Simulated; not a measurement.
# InAg3 (Pm-3m): convergence test of the plane-wave cutoff in Python

How high a cutoff does InAg3 (Pm-3m) need? Wanted for InAg3 (Pm-3m): a convergence test of the plane-wave cutoff.

Program: an electronic-structure code through its Python package. Level of theory: DFT PBEsol, plane waves, PAW. These are calculated values, not measurements.

### 1 The structure

The structure is cubic, space group Pm-3m (No. 221). Conventional cell: a = 4.144 Å, b = 4.144 Å, c = 4.144 Å, α = 90.00°, β = 90.00°, γ = 90.00°. In (site symmetry m-3m) has 12 Ag at 2.93 Å as nearest neighbours. Ag (site symmetry 4/mmm) has 4 In at 2.93 Å and 8 Ag at 2.93 Å as nearest neighbours.

POSCAR, read by the script:

```text
InAg3
1.0
   4.14400000    0.00000000    0.00000000
   0.00000000    4.14400000    0.00000000
   0.00000000    0.00000000    4.14400000
In Ag
1 3
Direct
   0.00000000    0.00000000    0.00000000
   0.00000000    0.50000000    0.50000000
   0.50000000    0.00000000    0.50000000
   0.50000000    0.50000000    0.00000000
```

### 2 The code

Input file ecut_inag3.py:

```python
import dft
from ase.io import read
import matplotlib.pyplot as plt


def main() -> None:
    atoms = read("POSCAR", format="vasp")
    inag3 = dft.Crystal.from_ase(atoms)

    calculation = (
        inag3.calculation()
        .scf(tolerance=1e-07)
        .occupations("fermi_dirac", width=0.1)
        .kpoints(6, 6, 6)
        .functional("pbesol")
    )

    rows = []
    for value in [300, 350, 400, 450, 500, 550]:
        data = calculation.basis(value).run().report
        rows.append((value, data["free_energy_ev"] / len(data["lattice"]["sites"]), data["n_iterations"], data["n_pw"]))

    print(" cutoff (eV)   F/atom (eV)    iterations   plane waves")
    for row in rows:
        print(f"{str(row[0]):>12s}  {row[1]:12.5f}  {row[2]:12d}  {row[3]:12d}")

    for row in rows[:-1]:
        shift = 1000 * (row[1] - rows[-1][1])
        print(f"{row[0]}: {shift:+.2f} meV/atom" + ("  (within 2 meV)" if abs(shift) < 2 else ""))
    plt.figure(figsize=(4.5, 3))
    plt.plot([str(row[0]) for row in rows], [1000 * (row[1] - rows[-1][1]) for row in rows], "o-")
    plt.xlabel("cutoff (eV)")
    plt.ylabel("F - F(last) (meV/atom)")
    plt.tight_layout()
    plt.savefig("ecut.png", dpi=100)


if __name__ == "__main__":
    main()
```

### 3 The run

Launch:

```sh
python ecut_inag3.py
```

What it wrote:

```text
DeckWarning: basis.ecutwfc = 300 eV is below the records' recommended 420 eV, and the density's cutoff is lower with it unless basis.ecutrho_ratio is high enough to keep the records' density cutoff: compare with a run at a higher cutoff
DeckWarning: basis.ecutwfc = 350 eV is below the records' recommended 420 eV, and the density's cutoff is lower with it unless basis.ecutrho_ratio is high enough to keep the records' density cutoff: compare with a run at a higher cutoff
DeckWarning: basis.ecutwfc = 400 eV is below the records' recommended 420 eV, and the density's cutoff is lower with it unless basis.ecutrho_ratio is high enough to keep the records' density cutoff: compare with a run at a higher cutoff
 cutoff (eV)   F/atom (eV)    iterations   plane waves
         300   -7023.00195             7           847
         350   -7023.09901             7          1021
         400   -7023.10283             7          1309
         450   -7023.10373             7          1551
         500   -7023.10424             7          1839
         550   -7023.10433             7          2103
300: +102.38 meV/atom
350: +5.32 meV/atom
400: +1.50 meV/atom  (within 2 meV)
450: +0.60 meV/atom  (within 2 meV)
500: +0.09 meV/atom  (within 2 meV)
```

(Warnings from the package without file and line.)

It took 21 s on 1 thread, shared host.

### 4 The runs side by side

The 6 runs, in the order started:

| run | cutoff (eV) | energy from run 6 (meV/atom) | SCF cycles | CPU time (s) |
| --- | --- | --- | --- | --- |
| 1 | 300 | 102.38 | 7 | 1.9 |
| 2 | 350 | 5.32 | 7 | 2.3 |
| 3 | 400 | 1.50 | 7 | 2.3 |
| 4 | 450 | 0.60 | 7 | 2.4 |
| 5 | 500 | 0.09 | 7 | 2.8 |
| 6 | 550 | 0.00 | 7 | 2.9 |

Energies are free energies F = E - TS of the smeared occupations. 

### 5 Summary of results

```
                              quantity           value
                         runs compared               6
       last run but one, from the last  +0.09 meV/atom
within 5 meV/atom of the last run from             400
```

Runs 1, 2: each has a cutoff far under the recommended one, so what rests on them isn't a property of the system. From 400 eV on it stays within 2 meV an atom of the value at 550 eV; the first row (300 eV) is off by 102.4 meV and the last but one by 0.09 meV. The energy falls steadily, as expected when plane waves are added. Reading the output:
- The mesh is modest for a metal, so energies can be off by several to tens of meV an atom and pressures by half a GPa or more; differences at equal mesh fare better.
- Shifts are counted from the last row, which is itself no proven limit.
